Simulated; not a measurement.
# Mn3InC (Pm-3m): equation of state

How stiff is Mn3InC (Pm-3m)? Energies and pressures are computed at volumes on both sides of the relaxed cell and fitted.

Method: DFT PBE, scalar-relativistic, plane waves, PAW.

Spin polarisation is switched off on purpose; where the compound carries moments, volume, stiffness and gap are then not the real material's.

### Step 1. The starting structure

Symmetry: Pm-3m, No. 221, cubic system. Conventional cell: a = 3.877 Å, b = 3.877 Å, c = 3.877 Å, α = 90.00°, β = 90.00°, γ = 90.00°. Mn (site symmetry 4/mmm) has 2 C at 1.94 Å as nearest neighbours. In (site symmetry m-3m) has 12 Mn at 2.74 Å as nearest neighbours. C (site symmetry m-3m) is surrounded by 6 Mn at 1.94 Å.

Structure file:

```cif
data_structure
_symmetry_space_group_name_H-M 'Pm-3m'
_symmetry_Int_Tables_number 221
_cell_length_a 3.8770
_cell_length_b 3.8770
_cell_length_c 3.8770
_cell_angle_alpha 90.000
_cell_angle_beta 90.000
_cell_angle_gamma 90.000
_cell_volume 58.27
loop_
_atom_site_label
_atom_site_type_symbol
_atom_site_symmetry_multiplicity
_atom_site_Wyckoff_symbol
_atom_site_fract_x
_atom_site_fract_y
_atom_site_fract_z
_atom_site_occupancy
Mn1 Mn 3 d 0.50000 0.00000 0.00000 1
In1 In 1 b 0.50000 0.50000 0.50000 1
C1 C 1 a 0.00000 0.00000 0.00000 1
```

This cell comes from an earlier session at PBE: 11.655 Å³/atom at 0.00 GPa, on a 10×10×10 mesh.

Volume factors to run: 0.980, 1.020, 0.960, 1.040.

### Step 2. At 0.980 of the relaxed volume

File input.yaml:

```yaml
crystal:
  lattice:
    - [3.8509419377, 0.0, 0.0]
    - [0.0, 3.8509419377, 0.0]
    - [0.0, 0.0, 3.8509419377]
  atoms:
    - { symbol: Mn, position: [0.5, 0.0, 0.0] }
    - { symbol: Mn, position: [0.0, 0.0, 0.5] }
    - { symbol: Mn, position: [0.0, 0.5, 0.0] }
    - { symbol: In, position: [0.5, 0.5, 0.5] }
    - { symbol: C, position: [0.0, 0.0, 0.0] }
basis:
  ecutwfc: 420
  ecutrho_ratio: 4
kpoints:
  mp_grid: { grid: [10, 10, 10] }
hamiltonian:
  xc: pbe
scf:
  occupations: { method: gaussian, width: 0.05 }
output:
  forces: true
  stress: true
  eigenvalues: true
```

Launch:

```bash
dft run input.yaml --threads 1 --pin off --max-ram 2560MiB --backend cpu --events-out ev --progress --plain --runs-dir out
```

What it wrote, cut to the lines that bear on the results:

```text
Warning: RAYON_NUM_THREADS=1 ignored (pool sized by the plan → 1); use --threads N
[...]
Pseudopotentials: kind: paw
Pseudopotential: Mn, paw, valence charge 15, recommended cutoff 420 eV (normal), Mn.paw
Pseudopotential: In, paw, valence charge 13, recommended cutoff 420 eV (normal), In.paw
Pseudopotential: C, paw, valence charge 4, recommended cutoff 420 eV (normal), C.paw
Functional definition: PBE
[...]
Crystal: 5 atoms, lattice volume = 57.109 Å³
Basis set: ecut = 420 eV, 1141 PW (Γ), exchange–correlation on 54×54×54 points (8 copies of the dense FFT grid, shifted against one another)
Bands: 38, of which v1, the nominal top of the filled ones, is band 31 counted from 1 (30 counted from 0)
Symmetry: 48 space group operations
Space group: Pm-3m (ITA 221), of the structure as read, at distance tolerance 3.9e-5 Å
k-points: 56 of 1000
[...]
SCF iter   1: F=—  HF=-17544.506311 eV  |F-HF|=—  |Δ(HF+E_count)|=         —  Δρ=1.21e-2  dr2=1.96e-2  ethr=1.77e-3  ⟨swp⟩=6.2  Hψ=7568  notcnv=0
[...]
SCF iter   6: F=-17544.501477 eV  HF=-17544.501477 eV  |F-HF|=5.29e-8  |Δ(HF+E_count)|=   1.29e-7  Δρ=1.36e-5  dr2=7.43e-8  ethr=1.61e-10  ⟨swp⟩=8.3  Hψ=9659  notcnv=0
[...]
SCF converged after 6 iterations
Free energy (F): -17544.501477 eV
[...]
E sigma→0 (E₀):  -17544.493951 eV
Entropy (-TS):   -0.015053 eV (-3.011 meV/atom)
Fermi energy:    17.713851 eV
[...]
--- Forces (eV/Å), atoms counted from 1 ---
  atom   1  Mn     0.00000000    -0.00000000     0.00000000
  atom   2  Mn     0.00000000    -0.00000000     0.00000000
  atom   3  Mn     0.00000000    -0.00000000    -0.00000000
  atom   4  In     0.00000000    -0.00000000    -0.00000000
  atom   5  C      0.00000000     0.00000000    -0.00000000
[...]
--- Stress (GPa, compression-positive) ---
        4.722312       0.000000       0.000000
        0.000000       4.722312       0.000000
        0.000000       0.000000       4.722312
  P = ⅓ Tr σ = 4.7223 GPa (47.223 kbar)
--- Band table (eV; the first three rows and the last of 56) ---
[...]
```

It took 11 s on 1 thread of Intel Xeon at 2.50GHz (Skylake/Cascade Lake), shared host; peak memory 0.42 GiB.

Result: volume 11.422 Å³/atom, pressure 4.72 GPa, metallic.

### Step 3. At 1.020 of the relaxed volume

input.yaml: that of step 2 with these lines changed.

```diff
@@ -2,5 +2,5 @@
   lattice:
-    - [3.8509419377, 0.0, 0.0]
-    - [0.0, 3.8509419377, 0.0]
-    - [0.0, 0.0, 3.8509419377]
+    - [3.9026386023, 0.0, 0.0]
+    - [0.0, 3.9026386023, 0.0]
+    - [0.0, 0.0, 3.9026386023]
   atoms:
```

Launch:

```bash
dft run input.yaml --threads 1 --pin off --max-ram 2560MiB --backend cpu --events-out ev --progress --plain --runs-dir out
```

What it wrote, cut to the lines that bear on the results:

```text
Warning: RAYON_NUM_THREADS=1 ignored (pool sized by the plan → 1); use --threads N
[...]
Pseudopotentials: kind: paw
Pseudopotential: Mn, paw, valence charge 15, recommended cutoff 420 eV (normal), Mn.paw
Pseudopotential: In, paw, valence charge 13, recommended cutoff 420 eV (normal), In.paw
Pseudopotential: C, paw, valence charge 4, recommended cutoff 420 eV (normal), C.paw
Functional definition: PBE
[...]
Crystal: 5 atoms, lattice volume = 59.439 Å³
Basis set: ecut = 420 eV, 1189 PW (Γ), exchange–correlation on 54×54×54 points (8 copies of the dense FFT grid, shifted against one another)
Bands: 38, of which v1, the nominal top of the filled ones, is band 31 counted from 1 (30 counted from 0)
Symmetry: 48 space group operations
Space group: Pm-3m (ITA 221), of the structure as read, at distance tolerance 3.9e-5 Å
k-points: 56 of 1000
[...]
SCF iter   1: F=—  HF=-17544.506917 eV  |F-HF|=—  |Δ(HF+E_count)|=         —  Δρ=1.16e-2  dr2=1.79e-2  ethr=1.77e-3  ⟨swp⟩=6.1  Hψ=7484  notcnv=0
[...]
SCF iter   6: F=-17544.502586 eV  HF=-17544.502586 eV  |F-HF|=3.85e-8  |Δ(HF+E_count)|=   1.39e-7  Δρ=1.29e-5  dr2=7.35e-8  ethr=1.61e-10  ⟨swp⟩=7.1  Hψ=10048  notcnv=0
[...]
SCF converged after 6 iterations
Free energy (F): -17544.502586 eV
[...]
E sigma→0 (E₀):  -17544.494658 eV
Entropy (-TS):   -0.015855 eV (-3.171 meV/atom)
Fermi energy:    16.877854 eV
[...]
--- Forces (eV/Å), atoms counted from 1 ---
  atom   1  Mn     0.00000000    -0.00000000     0.00000000
  atom   2  Mn     0.00000000    -0.00000000    -0.00000000
  atom   3  Mn     0.00000000    -0.00000000    -0.00000000
  atom   4  In     0.00000000     0.00000000     0.00000000
  atom   5  C      0.00000000     0.00000000     0.00000000
[...]
--- Stress (GPa, compression-positive) ---
       -4.240753       0.000000       0.000000
        0.000000      -4.240753       0.000000
        0.000000       0.000000      -4.240753
  P = ⅓ Tr σ = -4.2408 GPa (-42.408 kbar)
--- Band table (eV; the first three rows and the last of 56) ---
[...]
```

Run time: 11 s. Hardware: 1 thread of Intel Xeon at 2.50GHz (Skylake/Cascade Lake), shared host; peak memory 0.42 GiB.

Read off: volume 11.888 Å³/atom, pressure -4.24 GPa, metallic.

### Step 4. At 0.960 of the relaxed volume

input.yaml: that of step 3 with these lines changed.

```diff
@@ -2,5 +2,5 @@
   lattice:
-    - [3.9026386023, 0.0, 0.0]
-    - [0.0, 3.9026386023, 0.0]
-    - [0.0, 0.0, 3.9026386023]
+    - [3.8245647953, 0.0, 0.0]
+    - [0.0, 3.8245647953, 0.0]
+    - [0.0, 0.0, 3.8245647953]
   atoms:
```

Launch:

```bash
dft run input.yaml --threads 1 --pin off --max-ram 2560MiB --backend cpu --events-out ev --progress --plain --runs-dir out
```

What it wrote, cut to the lines that bear on the results:

```text
Warning: RAYON_NUM_THREADS=1 ignored (pool sized by the plan → 1); use --threads N
[...]
Pseudopotentials: kind: paw
Pseudopotential: Mn, paw, valence charge 15, recommended cutoff 420 eV (normal), Mn.paw
Pseudopotential: In, paw, valence charge 13, recommended cutoff 420 eV (normal), In.paw
Pseudopotential: C, paw, valence charge 4, recommended cutoff 420 eV (normal), C.paw
Functional definition: PBE
[...]
Crystal: 5 atoms, lattice volume = 55.943 Å³
Basis set: ecut = 420 eV, 1045 PW (Γ), exchange–correlation on 54×54×54 points (8 copies of the dense FFT grid, shifted against one another)
Bands: 38, of which v1, the nominal top of the filled ones, is band 31 counted from 1 (30 counted from 0)
Symmetry: 48 space group operations
Space group: Pm-3m (ITA 221), of the structure as read, at distance tolerance 3.8e-5 Å
k-points: 56 of 1000
[...]
SCF iter   1: F=—  HF=-17544.453445 eV  |F-HF|=—  |Δ(HF+E_count)|=         —  Δρ=1.23e-2  dr2=2.06e-2  ethr=1.77e-3  ⟨swp⟩=6.2  Hψ=7728  notcnv=0
[...]
SCF iter   6: F=-17544.448284 eV  HF=-17544.448284 eV  |F-HF|=3.91e-8  |Δ(HF+E_count)|=   1.20e-7  Δρ=1.15e-5  dr2=5.71e-8  ethr=1.61e-10  ⟨swp⟩=8.4  Hψ=9727  notcnv=0
[...]
SCF converged after 6 iterations
Free energy (F): -17544.448284 eV
[...]
E sigma→0 (E₀):  -17544.440964 eV
Entropy (-TS):   -0.014640 eV (-2.928 meV/atom)
Fermi energy:    18.157288 eV
[...]
--- Forces (eV/Å), atoms counted from 1 ---
  atom   1  Mn     0.00000000    -0.00000000     0.00000000
  atom   2  Mn     0.00000000    -0.00000000     0.00000000
  atom   3  Mn     0.00000000     0.00000000     0.00000000
  atom   4  In     0.00000000    -0.00000000    -0.00000000
  atom   5  C      0.00000000     0.00000000     0.00000000
[...]
--- Stress (GPa, compression-positive) ---
        9.996359       0.000000       0.000000
        0.000000       9.996359       0.000000
        0.000000       0.000000       9.996359
  P = ⅓ Tr σ = 9.9964 GPa (99.964 kbar)
--- Band table (eV; the first three rows and the last of 56) ---
[...]
```

Wall time 11 s (1 thread of Intel Xeon at 2.50GHz (Skylake/Cascade Lake), shared host); peak memory 0.42 GiB.

This gives: volume 11.189 Å³/atom, pressure 10.00 GPa, metallic.

### Step 5. At 1.040 of the relaxed volume

input.yaml: that of step 4 with these lines changed.

```diff
@@ -2,5 +2,5 @@
   lattice:
-    - [3.8245647953, 0.0, 0.0]
-    - [0.0, 3.8245647953, 0.0]
-    - [0.0, 0.0, 3.8245647953]
+    - [3.9279811215, 0.0, 0.0]
+    - [0.0, 3.9279811215, 0.0]
+    - [0.0, 0.0, 3.9279811215]
   atoms:
```

Launch:

```bash
dft run input.yaml --threads 1 --pin off --max-ram 2560MiB --backend cpu --events-out ev --progress --plain --runs-dir out
```

What it wrote, cut to the lines that bear on the results:

```text
Warning: RAYON_NUM_THREADS=1 ignored (pool sized by the plan → 1); use --threads N
[...]
Pseudopotentials: kind: paw
Pseudopotential: Mn, paw, valence charge 15, recommended cutoff 420 eV (normal), Mn.paw
Pseudopotential: In, paw, valence charge 13, recommended cutoff 420 eV (normal), In.paw
Pseudopotential: C, paw, valence charge 4, recommended cutoff 420 eV (normal), C.paw
Functional definition: PBE
[...]
Crystal: 5 atoms, lattice volume = 60.605 Å³
Basis set: ecut = 420 eV, 1213 PW (Γ), exchange–correlation on 54×54×54 points (8 copies of the dense FFT grid, shifted against one another)
Bands: 38, of which v1, the nominal top of the filled ones, is band 31 counted from 1 (30 counted from 0)
Symmetry: 48 space group operations
Space group: Pm-3m (ITA 221), of the structure as read, at distance tolerance 3.9e-5 Å
k-points: 56 of 1000
[...]
SCF iter   1: F=—  HF=-17544.461772 eV  |F-HF|=—  |Δ(HF+E_count)|=         —  Δρ=1.14e-2  dr2=1.73e-2  ethr=1.77e-3  ⟨swp⟩=6.1  Hψ=7439  notcnv=0
[...]
SCF iter   6: F=-17544.457704 eV  HF=-17544.457704 eV  |F-HF|=2.73e-8  |Δ(HF+E_count)|=   4.61e-8  Δρ=1.19e-5  dr2=5.66e-8  ethr=1.61e-10  ⟨swp⟩=6.8  Hψ=9850  notcnv=0
[...]
SCF converged after 6 iterations
Free energy (F): -17544.457704 eV
[...]
E sigma→0 (E₀):  -17544.449576 eV
Entropy (-TS):   -0.016256 eV (-3.251 meV/atom)
Fermi energy:    16.483431 eV
[...]
--- Forces (eV/Å), atoms counted from 1 ---
  atom   1  Mn     0.00000000    -0.00000000     0.00000000
  atom   2  Mn     0.00000000     0.00000000     0.00000000
  atom   3  Mn     0.00000000     0.00000000     0.00000000
  atom   4  In     0.00000000    -0.00000000    -0.00000000
  atom   5  C      0.00000000    -0.00000000    -0.00000000
[...]
--- Stress (GPa, compression-positive) ---
       -8.038737       0.000000       0.000000
        0.000000      -8.038737       0.000000
        0.000000       0.000000      -8.038737
  P = ⅓ Tr σ = -8.0387 GPa (-80.387 kbar)
--- Band table (eV; the first three rows and the last of 56) ---
[...]
```

It took 12 s on 1 thread of Intel Xeon at 2.50GHz (Skylake/Cascade Lake), shared host; peak memory 0.43 GiB.

Read off: volume 12.121 Å³/atom, pressure -8.04 GPa, a metal on this mesh.

### Step 6. The fit

Energies have the smearing extrapolated to zero and count from the lowest point.

```tsv
volume (Å³/atom)	energy (meV/atom)	pressure (GPa)	gap (eV)
11.189	13.93	10.00	metal
11.422	3.33	4.72	metal
11.655	0.00	0.00	metal
11.888	3.19	-4.24	metal
12.121	12.21	-8.04	metal
```

volume (Å³/atom), energy (meV/atom) and a bar:
```
    11.19       13.9 ##############################
    11.42        3.3 #######
    11.65        0.0 
    11.89        3.2 #######
    12.12       12.2 ##########################
```

### Step 7. Summary of results

| quantity | value |
| --- | --- |
| V0 | 11.653 Å³/atom |
| B0 | 224 GPa |
| B0′ | 4.5 |
| scatter of the fit | 0.002 meV/atom |

What this shows: A third-order Birch–Murnaghan fit puts the minimum at 11.65 Å³/atom with a bulk modulus of 224 GPa, a stiff solid. One per cent of compression takes about 2.2 GPa. These are values at 0 K without zero-point motion. Spin polarisation wasn't allowed in this run.
